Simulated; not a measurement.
# C4H10O2S: single points with varied inputs, part 2 of 2

Gaussian basis; the settings change from run to run. The steps go on from the part before.

### Step 6. B97/aug-pcseg-2

in.yaml reads:

```yaml
crystal:
  periodic: [false, false, false]
  atoms:
    - {symbol: C, position_ang: [1.637608, -1.085718, 0.668705]}
    - {symbol: C, position_ang: [0.788443, -1.044362, -0.583741]}
    - {symbol: S, position_ang: [0.311832, 0.597500, -1.085944]}
    - {symbol: O, position_ang: [-0.525773, 0.460599, -2.248492]}
    - {symbol: O, position_ang: [1.500483, 1.407041, -1.145904]}
    - {symbol: C, position_ang: [-0.690793, 1.231467, 0.243683]}
    - {symbol: C, position_ang: [-1.967564, 0.453490, 0.480364]}
    - {symbol: H, position_ang: [1.069912, -0.791114, 1.553762]}
    - {symbol: H, position_ang: [2.004144, -2.100093, 0.836709]}
    - {symbol: H, position_ang: [2.496885, -0.421071, 0.572387]}
    - {symbol: H, position_ang: [-0.128473, -1.631524, -0.505511]}
    - {symbol: H, position_ang: [1.334706, -1.403254, -1.460746]}
    - {symbol: H, position_ang: [-0.890282, 2.254812, -0.086943]}
    - {symbol: H, position_ang: [-0.049416, 1.290666, 1.125015]}
    - {symbol: H, position_ang: [-2.532988, 0.351895, -0.446654]}
    - {symbol: H, position_ang: [-1.767198, -0.544954, 0.874523]}
    - {symbol: H, position_ang: [-2.591516, 0.974629, 1.208806]}
basis:
  gaussian: {orbitals: aug-pcseg-2}
hamiltonian: {xc: {name: B97}}
```

Run with:

```
> dft run in.yaml --threads 2 --pin off --events-out ev --progress --plain --max-ram 32768MiB --backend cuda --devices 0, --max-vram 18GiB
```

Log, shortened:

```text
Functional definition: B97
  name "B97"
  cite "Becke, J. Chem. Phys. 107, 8554 (1997) doi:10.1063/1.475007"
[...]
      + integral(e_c_pw_opposite_spin*poly(b97_u_opposite, cos0, cos1, cos2))
2151 factors; their error is unknown
[...]
mean field -19240.05687622 eV, -707.0590488220 hartree, gradient 6.7e-5 eV, S^2 0.000000; 0 other end points of the search recorded, 0 dependent functions left out
reference -19240.05692624 eV, -707.0590506605 hartree; 33, 33 occupied and 523, 523 virtual orbitals, 2151 factors
Total energy: -19240.05692624 eV, -707.0590506605 hartree
```

Wall time 10 s (1 × H100 (card shared with other runs) with 2 threads of AMD EPYC 7R13, shared host); peak host memory 1.2 GiB.

### Step 7. BHLYP/cc-pVTZ-DK

This run has multiplicity 3, D3(BJ) dispersion.

in.yaml, as its differences from that of step 6:

```diff
@@ -21,3 +21,4 @@
 basis:
-  gaussian: {orbitals: aug-pcseg-2}
-hamiltonian: {xc: {name: B97}}
+  gaussian: {orbitals: cc-pVTZ-DK}
+magnetization: {spin_polarized: true, initial_magnetization: 2}
+hamiltonian: {xc: {name: BHLYP}, dispersion: d3bj}
```

Launched as before.

Log, shortened:

```text
Functional definition: BHLYP
  name "BHLYP"
  cite "Becke, J. Chem. Phys. 98, 1372 (1993) doi:10.1063/1.464304"
  cite "Becke, Phys. Rev. A 38, 3098 (1988) doi:10.1103/PhysRevA.38.3098"
  cite "Lee, Yang & Parr, Phys. Rev. B 37, 785 (1988) doi:10.1103/PhysRevB.37.785"
[...]
2086 factors; their error is unknown
[...]
mean field -19264.37102558 eV, -707.9525773306 hartree, gradient 7.8e-6 eV, S^2 2.014008; 5 other end points of the search recorded, 0 dependent functions left out
reference -19264.37124204 eV, -707.9525852851 hartree; 34, 32 occupied and 320, 322 virtual orbitals, 2086 factors
Total energy: -19264.96700298 eV, -707.9744790959 hartree
Relativity: scalar
```

It took 18 s on 1 × H100 (card shared with other runs) with 2 threads of AMD EPYC 7R13, shared host; peak host memory 0.99 GiB.

⟨S²⟩ 2.014.

### Step 8. B97/x2c-TZVPPall

in.yaml, as its differences from that of step 7:

```diff
@@ -21,4 +21,4 @@
 basis:
-  gaussian: {orbitals: cc-pVTZ-DK}
-magnetization: {spin_polarized: true, initial_magnetization: 2}
-hamiltonian: {xc: {name: BHLYP}, dispersion: d3bj}
+  gaussian: {orbitals: x2c-TZVPPall}
+hamiltonian: {xc: {name: B97}}
+output: {forces: true}
```

The command is unchanged.

Log, shortened:

```text
Functional definition: B97
  name "B97"
  cite "Becke, J. Chem. Phys. 107, 8554 (1997) doi:10.1063/1.475007"
[...]
      + integral(e_c_pw_opposite_spin*poly(b97_u_opposite, cos0, cos1, cos2))
1916 factors; their error is unknown
[...]
mean field -19274.15860430 eV, -708.3122642141 hartree, gradient 1.9e-5 eV, S^2 0.000000; 0 other end points of the search recorded, 0 dependent functions left out
[...]
reference -19274.15863259 eV, -708.3122652539 hartree; 33, 33 occupied and 335, 335 virtual orbitals, 1916 factors
Total energy: -19274.15863259 eV, -708.3122652539 hartree
Relativity: scalar
Atom 0 at     1.637608    -1.085718     0.668705 Å, force     0.185830    -0.053936     0.243674 eV/Å
Atom 1 at     0.788443    -1.044362    -0.583741 Å, force    -0.035360    -0.348754    -0.144715 eV/Å
[...]
Atom 7 at     1.069912    -0.791114     1.553762 Å, force     0.006428    -0.005533     0.026758 eV/Å
Atom 8 at     2.004144    -2.100093     0.836709 Å, force     0.015641    -0.026593     0.014240 eV/Å
Atom 9 at     2.496885    -0.421071     0.572387 Å, force     0.021100    -0.003982     0.014433 eV/Å
Atom 10 at    -0.128473    -1.631524    -0.505511 Å, force     0.005172    -0.026345     0.004497 eV/Å
Atom 11 at     1.334706    -1.403254    -1.460746 Å, force     0.009869    -0.022291    -0.003023 eV/Å
Atom 12 at    -0.890282     2.254812    -0.086943 Å, force    -0.012526     0.017201     0.012275 eV/Å
Atom 13 at    -0.049416     1.290666     1.125015 Å, force    -0.012431     0.012437     0.020781 eV/Å
Atom 14 at    -2.532988     0.351895    -0.446654 Å, force    -0.025480    -0.004411     0.000822 eV/Å
Atom 15 at    -1.767198    -0.544954     0.874523 Å, force    -0.018019    -0.016676     0.013607 eV/Å
Atom 16 at    -2.591516     0.974629     1.208806 Å, force    -0.025749     0.007225     0.020962 eV/Å
Dipole moment:    -0.233144    -0.446727     0.811918 e Å
```

It took 9 s on 1 × H100 (card shared with other runs) with 2 threads of AMD EPYC 7R13, shared host; peak host memory 0.99 GiB.

Largest force 0.427 eV/Å, dipole 4.59 D.

### Step 9. PBE-QIDH/def2-SVPD

This run has atoms shaken by 0.08 Å.

in.yaml reads:

```yaml
crystal:
  periodic: [false, false, false]
  atoms:
    - {symbol: C, position_ang: [1.736407, -0.951073, 0.621352]}
    - {symbol: C, position_ang: [0.802410, -1.161259, -0.475157]}
    - {symbol: S, position_ang: [0.271911, 0.561616, -1.036037]}
    - {symbol: O, position_ang: [-0.572600, 0.449884, -2.207235]}
    - {symbol: O, position_ang: [1.647907, 1.484455, -1.092124]}
    - {symbol: C, position_ang: [-0.820989, 1.302541, 0.239382]}
    - {symbol: C, position_ang: [-2.047676, 0.439898, 0.654075]}
    - {symbol: H, position_ang: [1.125489, -0.840738, 1.323894]}
    - {symbol: H, position_ang: [1.928144, -1.987252, 0.906330]}
    - {symbol: H, position_ang: [2.412022, -0.375923, 0.488280]}
    - {symbol: H, position_ang: [-0.086055, -1.775600, -0.467209]}
    - {symbol: H, position_ang: [1.323895, -1.343948, -1.365357]}
    - {symbol: H, position_ang: [-0.823270, 2.283357, 0.047111]}
    - {symbol: H, position_ang: [-0.172576, 1.344494, 1.063454]}
    - {symbol: H, position_ang: [-2.448284, 0.281466, -0.424888]}
    - {symbol: H, position_ang: [-1.878143, -0.485287, 0.785880]}
    - {symbol: H, position_ang: [-2.566956, 0.930785, 1.131475]}
basis:
  gaussian: {orbitals: def2-SVPD}
hamiltonian: {xc: {name: PBE-QIDH}}
output: {forces: true}
```

Run with:

```
> dft run in.yaml --threads 2 --pin off --events-out ev --progress --plain --max-ram 32768MiB --backend cpu
```

Log, shortened:

```text
Functional definition: PBE-QIDH
  name "PBE-QIDH"
  cite "Brémond, Sancho-García, Pérez-Jiménez & Adamo, J. Chem. Phys. 141, 031101 (2014) doi:10.1063/1.4890314"
  cite "Perdew, Burke & Ernzerhof, Phys. Rev. Lett. 77, 3865 (1996) doi:10.1103/PhysRevLett.77.3865"
[...]
2285 factors; integrals over basis functions are off by at most 9.2e-4 eV
[...]
mean field -19193.24343790 eV, -705.3386866951 hartree, gradient 4.9e-6 eV, S^2 0.000000; 0 other end points of the search recorded, 0 dependent functions left out
11 core orbitals not correlated: weight in the atoms' cores, before any rotation towards them, 1.000 or more for the frozen orbitals, at most 0.000 for the correlated occupied ones
reference -19193.24345810 eV, -705.3386874375 hartree; 22, 22 occupied and 200, 200 virtual orbitals, 2285 factors
second order -36.04970026 eV of doubles, -0.00000000 eV of singles
[...]
Atom 7 at     1.125489    -0.840738     1.323894 Å, force    -4.739842     2.675750     7.214599 eV/Å
Atom 8 at     1.928144    -1.987252     0.906330 Å, force     1.607418    -0.181429    -0.181418 eV/Å
Atom 9 at     2.412022    -0.375923     0.488280 Å, force     9.154434     7.584932    -1.730873 eV/Å
Atom 10 at    -0.086055    -1.775600    -0.467209 Å, force    -0.237152    -0.281422     0.716214 eV/Å
Atom 11 at     1.323895    -1.343948    -1.365357 Å, force     0.818533    -0.862797    -1.792254 eV/Å
Atom 12 at    -0.823270     2.283357     0.047111 Å, force    -1.291603     4.130497    -1.686510 eV/Å
Atom 13 at    -0.172576     1.344494     1.063454 Å, force     1.468648    -0.231300     1.712492 eV/Å
Atom 14 at    -2.448284     0.281466    -0.424888 Å, force    -0.636579     0.652370     1.698752 eV/Å
Atom 15 at    -1.878143    -0.485287     0.785880 Å, force     1.891990    -6.966055     2.627060 eV/Å
Atom 16 at    -2.566956     0.930785     1.131475 Å, force   -10.306776     8.653836     9.536686 eV/Å
Dipole moment:    -0.413578    -0.674410     0.939342 e Å
```

Wall time 39 s (2 threads of AMD EPYC 7R13, shared host); peak memory 1 GiB.

Largest force 17.966 eV/Å, dipole 5.90 D.

### Step 10. BCCD(T)/def2-TZVP

Options: a grid of angular degree 23, finite nuclei, correlated electrons set to outside_noble_gas, high accuracy.

in.yaml reads:

```yaml
crystal:
  periodic: [false, false, false]
  atoms:
    - {symbol: C, position_ang: [1.637608, -1.085718, 0.668705]}
    - {symbol: C, position_ang: [0.788443, -1.044362, -0.583741]}
    - {symbol: S, position_ang: [0.311832, 0.597500, -1.085944]}
    - {symbol: O, position_ang: [-0.525773, 0.460599, -2.248492]}
    - {symbol: O, position_ang: [1.500483, 1.407041, -1.145904]}
    - {symbol: C, position_ang: [-0.690793, 1.231467, 0.243683]}
    - {symbol: C, position_ang: [-1.967564, 0.453490, 0.480364]}
    - {symbol: H, position_ang: [1.069912, -0.791114, 1.553762]}
    - {symbol: H, position_ang: [2.004144, -2.100093, 0.836709]}
    - {symbol: H, position_ang: [2.496885, -0.421071, 0.572387]}
    - {symbol: H, position_ang: [-0.128473, -1.631524, -0.505511]}
    - {symbol: H, position_ang: [1.334706, -1.403254, -1.460746]}
    - {symbol: H, position_ang: [-0.890282, 2.254812, -0.086943]}
    - {symbol: H, position_ang: [-0.049416, 1.290666, 1.125015]}
    - {symbol: H, position_ang: [-2.532988, 0.351895, -0.446654]}
    - {symbol: H, position_ang: [-1.767198, -0.544954, 0.874523]}
    - {symbol: H, position_ang: [-2.591516, 0.974629, 1.208806]}
basis:
  gaussian: {orbitals: def2-TZVP, final_grid: {core_spheres: 8, valence_spheres: 7, degree: 23}, nuclear_model: gaussian}
hamiltonian: {xc: {name: HF}}
correlation: {method: bccd_t, electrons: outside_noble_gas}
accuracy: high
```

Run with:

```
> dft run in.yaml --threads 2 --pin off --events-out ev --progress --plain --max-ram 32768MiB --backend cuda --devices 0, --max-vram 18GiB
```

Log, shortened:

```text
Functional definition: HF
  name "HF"
  cite "Fock, Z. Phys. 61, 126 (1930) doi:10.1007/BF01340294"
  parent pbe
[...]
5349 factors; integrals over basis functions are off by at most 2.0e-8 eV
[...]
mean field -19174.83998630 eV, -704.6623723233 hartree, gradient 2.2e-8 eV, S^2 0.000000; 0 other end points of the search recorded, 0 dependent functions left out
11 core orbitals not correlated: weight in the atoms' cores, before any rotation towards them, 1.000 or more for the frozen orbitals, at most 0.000 for the correlated occupied ones
reference -19174.83998630 eV, -704.6623723233 hartree; 22, 22 occupied and 250, 250 virtual orbitals, 5349 factors
second order -36.42542918 eV of doubles, -0.00000000 eV of singles
cycle   1  -36.60100196 eV  change   -1.8e-1 eV  update   1.5e-1
[...]
cycle  21  -37.68620986 eV  change   -3.7e-9 eV  update   1.0e-9
perturbative correction -1.69422458 eV, -0.0622616050 hartree
Total energy: -19214.22042074 eV, -706.1095765960 hartree
```

Run time: 59 s. Hardware: 1 × H100 (card shared with other runs) with 2 threads of AMD EPYC 7R13, shared host; peak host memory 1.3 GiB.

### Step 11. The runs in one table

```csv
level,charge,multiplicity,geometry,functions,energy (eV),time
wB97M-V/x2c-TZVPPall,0,1,relaxed,368,-19274.005,8.5 s
HSE06/def2-TZVPD,0,1,relaxed,364,-19230.702,10 s
BHLYP/cc-pVTZ-DK,-1,2,relaxed,354,-19270.346,32 s
wPBEh/x2c-TZVPPall,1,2,relaxed,368,-19256.331,18 s
B97/aug-pcseg-2,0,1,relaxed,556,-19240.057,10 s
BHLYP/cc-pVTZ-DK,0,3,relaxed,354,-19264.967,18 s
B97/x2c-TZVPPall,0,1,relaxed,368,-19274.159,9 s
PBE-QIDH/def2-SVPD,0,1,shaken,233,-19205.260,39 s
BCCD(T)/def2-TZVP,0,1,relaxed,283,-19214.220,59 s
```

### Step 12. What came out

The summary covers parts 1 to 2.

| quantity | value |
| --- | --- |
| runs | 9 |
| quickest | wB97M-V/x2c-TZVPPall, 8.5 s |
| slowest | BCCD(T)/def2-TZVP, 59 s |
| spread of total energies, same state and geometry | 59.9 eV |
| dipole, same state and geometry | 4.59 to 4.72 D |

BCCD(T)/def2-TZVP took 7 times as long as wB97M-V/x2c-TZVPPall. The jobs differ in tasks and options as well as level. Total energies at one charge and spin differ by 60 eV between levels, so only differences within one level mean anything. Some of these runs are scalar-relativistic and others not, which shifts the totals of all-electron atoms past neon by eV; core potentials, where a basis has them, take the core out of the total altogether. At the PBE0-D4/def2-TZVP geometry and in the same state, runs without warnings or point charges leave forces up to 0.43 eV/Å (B97/x2c-TZVPPall), against 18.0 eV/Å where the atoms were moved. At that geometry and state the dipole changes by 3 % between the lowest and highest value.
